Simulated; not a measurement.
# TiAl₂: energy over volume and cell shape, part 4 of 4

Aim: map the energy of TiAl₂ (Cmmm, No. 65; 6 atoms in the cell) over two coordinates, and find its wells, ridges and stiffness.

DFT LDA, scalar-relativistic, plane waves, PAW. The steps go on from the part before.

### Step 15. All points together

49 points were computed. Energies in meV/atom, from the relaxed crystal:

| stretch along c over the lengths across it, relative to the relaxed cell ↓, volume per atom (Å³) → | 13.30 | 13.91 | 14.52 | 15.12 | 15.72 | 16.33 | 16.93 |
| --- | --- | --- | --- | --- | --- | --- | --- |
| 1.083 | 140 | 78 | 43 | 30 | 37 | 58 | 92 |
| 1.055 | 120 | 58 | 25 | 13 | 21 | 43 | 78 |
| 1.027 | 107 | 47 | 14 | 3 | 12 | 35 | 70 |
| 1.000 | 102 | 42 | 10 | 0 | 9 | 32 | 68 |
| 0.974 | 104 | 45 | 13 | 3 | 12 | 35 | 72 |
| 0.948 | 113 | 53 | 21 | 12 | 20 | 44 | 80 |
| 0.923 | 127 | 68 | 36 | 26 | 34 | 57 | 93 |

On the same grid, largest force on an atom (eV/Å):

| stretch along c over the lengths across it, relative to the relaxed cell ↓, volume per atom (Å³) → | 13.30 | 13.91 | 14.52 | 15.12 | 15.72 | 16.33 | 16.93 |
| --- | --- | --- | --- | --- | --- | --- | --- |
| 1.083 | 0.56 | 0.48 | 0.41 | 0.34 | 0.28 | 0.23 | 0.18 |
| 1.055 | 0.40 | 0.33 | 0.27 | 0.21 | 0.16 | 0.12 | 0.09 |
| 1.027 | 0.26 | 0.20 | 0.15 | 0.10 | 0.06 | 0.07 | 0.11 |
| 1.000 | 0.21 | 0.13 | 0.07 | 0.01 | 0.04 | 0.09 | 0.12 |
| 0.974 | 0.17 | 0.10 | 0.04 | 0.07 | 0.10 | 0.13 | 0.15 |
| 0.948 | 0.12 | 0.06 | 0.09 | 0.12 | 0.15 | 0.17 | 0.20 |
| 0.923 | 0.08 | 0.09 | 0.12 | 0.15 | 0.18 | 0.21 | 0.23 |

### Step 16. Results

What follows sums up all 4 parts. Changes of volume or cell count from the first structure of part 1.

| quantity | value |
| --- | --- |
| relaxed cell (conventional) | a = 3.863 Å, b = 11.946 Å, c = 3.931 Å, α = 90.00°, β = 90.00°, γ = 90.00° |
| space group (0.01 Å) | Cmmm (No. 65) |
| volume | 15.12 Å³/atom |
| lowest point | (15.12 Å³, 1.000), 0 meV/atom |
| highest computed point | (13.30 Å³, 1.083), 140 meV/atom above the lowest |
| largest force on an atom (eV/Å) | 0.01 at (15.12 Å³, 1.000) to 0.56 at (13.30 Å³, 1.083); 0.01 at the lowest point |
| time for all points | 13 min on 4 threads, shared host |

What this shows: The cell shrank by 6.0 % in volume on relaxing. LDA usually gives cells that are too small. The lowest computed point is at (15.12 Å³, 1.000), which is the relaxed crystal itself. No other kind of well shows on this grid. The highest computed point, (13.30 Å³, 1.083), lies 140 meV/atom above the lowest. Round the minimum the two coordinates are nearly uncoupled. With the other coordinates free, the energies away from the reference would be the same or lower.

Hardware for the timed run behind this: 4 threads of Arm Neoverse V1. The machine was shared, and the program was a development build.
